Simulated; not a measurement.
# MnRh: a scan of the volume, part 2 of 2

The task, for MnRh: follow the energy without spin against volume.

DFT PBE, scalar-relativistic, plane waves, PAW.

### Step 6. V/V0 = 0.96, start: no spin polarisation

input.yaml reads:

```yaml
crystal:
  lattice:
    - [3.0028598217, 0.0, 0.0]
    - [0.0, 3.0028598217, 0.0]
    - [0.0, 0.0, 3.0028598217]
  atoms:
    - { symbol: Mn, position: [0.0, 0.0, 0.0] }
    - { symbol: Rh, position: [0.5, 0.5, 0.5] }
basis:
  ecutwfc: 420
kpoints:
  mp_grid: { grid: [14, 14, 14] }
hamiltonian:
  xc: pbe
scf:
  occupations: { method: gaussian, width: 0.1 }
  lower_state_search: "off"
output:
  forces: true
  stress: true
  eigenvalues: true
```

Run with:

```sh
$ dft run input.yaml --threads 1 --pin off --max-ram 2560MiB --backend cpu --events-out ev --progress --plain --runs-dir out
```

The log of the run (excerpt; [...] marks lines left out):

```text
[...]
SCF converged after 6 iterations
Free energy (F): -10300.884662 eV
[...]
E sigma→0 (E₀):  -10300.869863 eV
Entropy (-TS):   -0.029599 eV (-14.799 meV/atom)
Fermi energy:    19.229057 eV
[...]
--- Forces (eV/Å), atoms counted from 1 ---
  atom   1  Mn    -0.00000000    -0.00000000    -0.00000000
  atom   2  Rh     0.00000000    -0.00000000    -0.00000000
[...]
--- Stress (GPa, compression-positive) ---
      -12.655232      -0.000000       0.000000
        0.000000     -12.655232      -0.000000
        0.000000      -0.000000     -12.655232
  P = ⅓ Tr σ = -12.6552 GPa (-126.552 kbar)
--- Band table (eV; the first three rows and the last of 120) ---
  k-point 0: bands = ["-60.0575", "-59.4416", "-28.7939", "-28.7939", "-28.7939", "-27.2512", "-27.2512", "-27.2512", "11.4067", "14.1763", "14.1763", "17.0429", "17.0429", "17.0429", "19.2292", "19.2292", "20.3646", "20.3646", "20.3646", "28.3193"]
[...]
```

Wall time 2.5 s (1 thread of Arm Neoverse V2, shared host); peak memory 0.34 GiB.

Result: -5150.4349 eV/atom at zero smearing, pressure -12.66 GPa and no gap on the mesh.

### Step 7. V/V0 = 1.04, start: no spin polarisation

Changes to input.yaml since step 6:

```diff
@@ -2,5 +2,5 @@
   lattice:
-    - [3.0028598217, 0.0, 0.0]
-    - [0.0, 3.0028598217, 0.0]
-    - [0.0, 0.0, 3.0028598217]
+    - [3.0840572252, 0.0, 0.0]
+    - [0.0, 3.0840572252, 0.0]
+    - [0.0, 0.0, 3.0840572252]
   atoms:
```

Run with:

```sh
$ dft run input.yaml --threads 1 --pin off --max-ram 2560MiB --backend cpu --events-out ev --progress --plain --runs-dir out
```

The log of the run (excerpt; [...] marks lines left out):

```text
Warning: RAYON_NUM_THREADS=1 ignored (pool sized by the plan → 1); use --threads N
[...]
[... 4 set-up lines as earlier in the session ...]
[...]
Crystal: 2 atoms, lattice volume = 29.334 Å³
Basis set: ecut = 420 eV, 587 PW (Γ), exchange–correlation on 48×48×48 points (8 copies of the dense FFT grid, shifted against one another)
Bands: 20, of which v1, the nominal top of the filled ones, is band 16 counted from 1 (15 counted from 0)
[... 1 set-up line as earlier in the session ...]
Space group: Pm-3m (ITA 221), of the structure as read, at distance tolerance 3.1e-5 Å
k-points: 120 of 2744
[...]
SCF iter   1: F=—  HF=-10300.614638 eV  |F-HF|=—  |Δ(HF+E_count)|=         —  Δρ=8.13e-3  dr2=1.16e-2  ethr=1.77e-3  ⟨swp⟩=4.1  Hψ=8898  notcnv=0
[...]
SCF iter   6: F=-10300.615054 eV  HF=-10300.615054 eV  |F-HF|=6.96e-9  |Δ(HF+E_count)|=   1.39e-8  Δρ=4.68e-6  dr2=7.00e-9  ethr=2.93e-10  ⟨swp⟩=2.8  Hψ=9118  notcnv=0
[...]
SCF converged after 6 iterations
Free energy (F): -10300.615054 eV
[...]
E sigma→0 (E₀):  -10300.598161 eV
Entropy (-TS):   -0.033784 eV (-16.892 meV/atom)
Fermi energy:    17.357319 eV
[...]
--- Forces (eV/Å), atoms counted from 1 ---
  atom   1  Mn    -0.00000000     0.00000000    -0.00000000
  atom   2  Rh     0.00000000    -0.00000000    -0.00000000
[...]
--- Stress (GPa, compression-positive) ---
      -24.572092       0.000000       0.000000
        0.000000     -24.572092       0.000000
        0.000000       0.000000     -24.572092
  P = ⅓ Tr σ = -24.5721 GPa (-245.721 kbar)
--- Band table (eV; the first three rows and the last of 120) ---
  k-point 0: bands = ["-61.8981", "-61.1243", "-30.6285", "-30.6285", "-30.6285", "-28.9444", "-28.9444", "-28.9444", "10.0221", "12.8795", "12.8795", "15.4049", "15.4049", "15.4049", "17.3640", "17.3640", "18.3567", "18.3567", "18.3567", "26.0136"]
[...]
```

Wall time 2.6 s (1 thread of Arm Neoverse V2, shared host); peak memory 0.34 GiB.

Read-out: -5150.2991 eV/atom at zero smearing, pressure -24.57 GPa and no gap on the mesh.

### Step 8. V/V0 = 1.1, start: no spin polarisation

Changes to input.yaml since step 7:

```diff
@@ -2,5 +2,5 @@
   lattice:
-    - [3.0840572252, 0.0, 0.0]
-    - [0.0, 3.0840572252, 0.0]
-    - [0.0, 0.0, 3.0840572252]
+    - [3.1422606714, 0.0, 0.0]
+    - [0.0, 3.1422606714, 0.0]
+    - [0.0, 0.0, 3.1422606714]
   atoms:
```

Run with:

```sh
$ dft run input.yaml --threads 1 --pin off --max-ram 2560MiB --backend cpu --events-out ev --progress --plain --runs-dir out
```

The log of the run (excerpt; [...] marks lines left out):

```text
[...]
SCF converged after 6 iterations
Free energy (F): -10300.324470 eV
[...]
E sigma→0 (E₀):  -10300.305843 eV
Entropy (-TS):   -0.037254 eV (-18.627 meV/atom)
Fermi energy:    16.132506 eV
[...]
--- Forces (eV/Å), atoms counted from 1 ---
  atom   1  Mn    -0.00000000    -0.00000000    -0.00000000
  atom   2  Rh     0.00000000    -0.00000000    -0.00000000
[...]
--- Stress (GPa, compression-positive) ---
      -30.052045       0.000000       0.000000
        0.000000     -30.052045       0.000000
        0.000000       0.000000     -30.052045
  P = ⅓ Tr σ = -30.0520 GPa (-300.520 kbar)
--- Band table (eV; the first three rows and the last of 120) ---
  k-point 0: bands = ["-63.1030", "-62.2228", "-31.8307", "-31.8307", "-31.8307", "-30.0492", "-30.0492", "-30.0492", "9.1298", "12.0214", "12.0214", "14.3297", "14.3297", "14.3297", "16.1422", "16.1422", "17.0458", "17.0458", "17.0458", "24.5030"]
[...]
```

Wall time 2.6 s (1 thread of Arm Neoverse V2, shared host); peak memory 0.35 GiB.

This run gives -5150.1529 eV/atom at zero smearing, pressure -30.05 GPa and no gap on the mesh.

### Step 9. V/V0 = 1.18, start: no spin polarisation

Changes to input.yaml since step 8:

```diff
@@ -2,5 +2,5 @@
   lattice:
-    - [3.1422606714, 0.0, 0.0]
-    - [0.0, 3.1422606714, 0.0]
-    - [0.0, 0.0, 3.1422606714]
+    - [3.2166611752, 0.0, 0.0]
+    - [0.0, 3.2166611752, 0.0]
+    - [0.0, 0.0, 3.2166611752]
   atoms:
@@ -21 +21,5 @@
   eigenvalues: true
+  write_density: true
+  write_potential: true
+  elf: true
+  volumetric_format: npy
```

Run with:

```sh
$ dft run input.yaml --threads 1 --pin off --max-ram 2560MiB --backend cpu --events-out ev --progress --plain --runs-dir out
```

The log of the run (excerpt; [...] marks lines left out):

```text
Warning: RAYON_NUM_THREADS=1 ignored (pool sized by the plan → 1); use --threads N
[...]
[... 4 set-up lines as earlier in the session ...]
[...]
Crystal: 2 atoms, lattice volume = 33.283 Å³
Basis set: ecut = 420 eV, 619 PW (Γ), exchange–correlation on 48×48×48 points (8 copies of the dense FFT grid, shifted against one another)
Bands: 20, of which v1, the nominal top of the filled ones, is band 16 counted from 1 (15 counted from 0)
[... 1 set-up line as earlier in the session ...]
Space group: Pm-3m (ITA 221), of the structure as read, at distance tolerance 3.2e-5 Å
k-points: 120 of 2744
[...]
SCF iter   1: F=—  HF=-10299.867711 eV  |F-HF|=—  |Δ(HF+E_count)|=         —  Δρ=9.48e-3  dr2=1.13e-2  ethr=1.77e-3  ⟨swp⟩=4.1  Hψ=8837  notcnv=0
[...]
SCF iter   6: F=-10299.867726 eV  HF=-10299.867726 eV  |F-HF|=8.51e-10  |Δ(HF+E_count)|=   2.95e-9  Δρ=4.30e-6  dr2=2.52e-9  ethr=3.13e-10  ⟨swp⟩=7.8  Hψ=15442  notcnv=0
[...]
SCF converged after 6 iterations
Free energy (F): -10299.867726 eV
[...]
E sigma→0 (E₀):  -10299.846599 eV
Entropy (-TS):   -0.042254 eV (-21.127 meV/atom)
Fermi energy:    14.695045 eV
[...]
--- Forces (eV/Å), atoms counted from 1 ---
  atom   1  Mn    -0.00000000    -0.00000000     0.00000000
  atom   2  Rh     0.00000000    -0.00000000     0.00000000
[...]
--- Stress (GPa, compression-positive) ---
      -34.338205       0.000000       0.000000
       -0.000000     -34.338205       0.000000
        0.000000       0.000000     -34.338205
  P = ⅓ Tr σ = -34.3382 GPa (-343.382 kbar)
--- Band table (eV; the first three rows and the last of 120) ---
  k-point 0: bands = ["-64.5155", "-63.5095", "-33.2419", "-33.2419", "-33.2419", "-31.3431", "-31.3431", "-31.3431", "8.0957", "11.0040", "11.0040", "13.0640", "13.0640", "13.0640", "14.7070", "14.7070", "15.5104", "15.5104", "15.5104", "22.7283"]
[...]
```

Wall time 3.9 s (1 thread of Arm Neoverse V2, shared host); peak memory 0.35 GiB.

Density in a lattice plane of the grid's cell (edges 3.22 and 3.22 Å, at 0.000 of the third edge), which holds Mn.

Ten even steps from '0' (0.15 e/Å³) to '9' (28.39 e/Å³):
```
875310000000000000001357
543210000000000000001234
221100000000000000000112
100000000000000000000000
000000000000000000000000
000000000000000000000000
000000000000000000000000
000000000000000000000000
000000000000000000000000
000000000000000000000000
000000000000000000000000
000000000000000000000000
000000000000000000000000
000000000000000000000000
000000000000000000000000
100000000000000000000000
221100000000000000000112
543210000000000000001234
875310000000000000001357
986420000000000000002468
```
Columns run along the first of these edges and rows up along the second, over one cell in 24 and 20 even steps from the bottom left corner. Atoms in the plane (fractional): Mn at (0.00, 0.00).

ELF in the same plane.

Values, 12 rows by 12 columns:
```
0.83 0.75 0.49 0.19 0.12 0.23 0.30 0.23 0.12 0.19 0.49 0.75
0.57 0.49 0.31 0.15 0.16 0.26 0.30 0.26 0.16 0.15 0.31 0.49
0.21 0.19 0.15 0.16 0.22 0.28 0.29 0.28 0.22 0.16 0.15 0.19
0.11 0.12 0.16 0.22 0.26 0.27 0.27 0.27 0.26 0.22 0.16 0.12
0.21 0.23 0.26 0.28 0.27 0.25 0.25 0.25 0.27 0.28 0.26 0.23
0.29 0.30 0.30 0.29 0.27 0.25 0.24 0.25 0.27 0.29 0.30 0.30
0.21 0.23 0.26 0.28 0.27 0.25 0.25 0.25 0.27 0.28 0.26 0.23
0.11 0.12 0.16 0.22 0.26 0.27 0.27 0.27 0.26 0.22 0.16 0.12
0.21 0.19 0.15 0.16 0.22 0.28 0.29 0.28 0.22 0.16 0.15 0.19
0.57 0.49 0.31 0.15 0.16 0.26 0.30 0.26 0.16 0.15 0.31 0.49
0.83 0.75 0.49 0.19 0.12 0.23 0.30 0.23 0.12 0.19 0.49 0.75
0.90 0.83 0.57 0.21 0.11 0.21 0.29 0.21 0.11 0.21 0.57 0.83
```
Columns run along the first of these edges and rows up along the second, over one cell in 12 and 12 even steps from the bottom left corner. Atoms in the plane (fractional): Mn at (0.00, 0.00).

Both are smooth fields of the valence electrons: close to the nuclei they are not physical.

This run gives -5149.9233 eV/atom at zero smearing, pressure -34.34 GPa and no gap on the mesh.

### Step 10. The sweep of the volume side by side

The cell is scaled evenly at fixed fractional positions; V0 is the volume of the base cell. Start: no spin polarisation.

```csv
V/V0,energy above the lowest (meV/atom),pressure (GPa)
0.80,164,40.9
0.86,23.7,14.3
0.92,0.00,-3.9
0.96,30.3,-12.7
1.00,87.8,-19.4
1.04,166,-24.6
1.10,312,-30.1
1.18,542,-34.3
```

### Step 11. Outcome

The summary covers parts 1 to 2.

| quantity | value |
| --- | --- |
| lowest point, start “no spin polarisation” | V/V0 = 0.92 |

In words: For the start “no spin polarisation” the lowest point lies at V/V0 = 0.92. The pressure passes through zero near V/V0 = 0.907, about 12.79 Å³/atom. The base cell is magnetic, so this curve without spin is not the ground state's. 
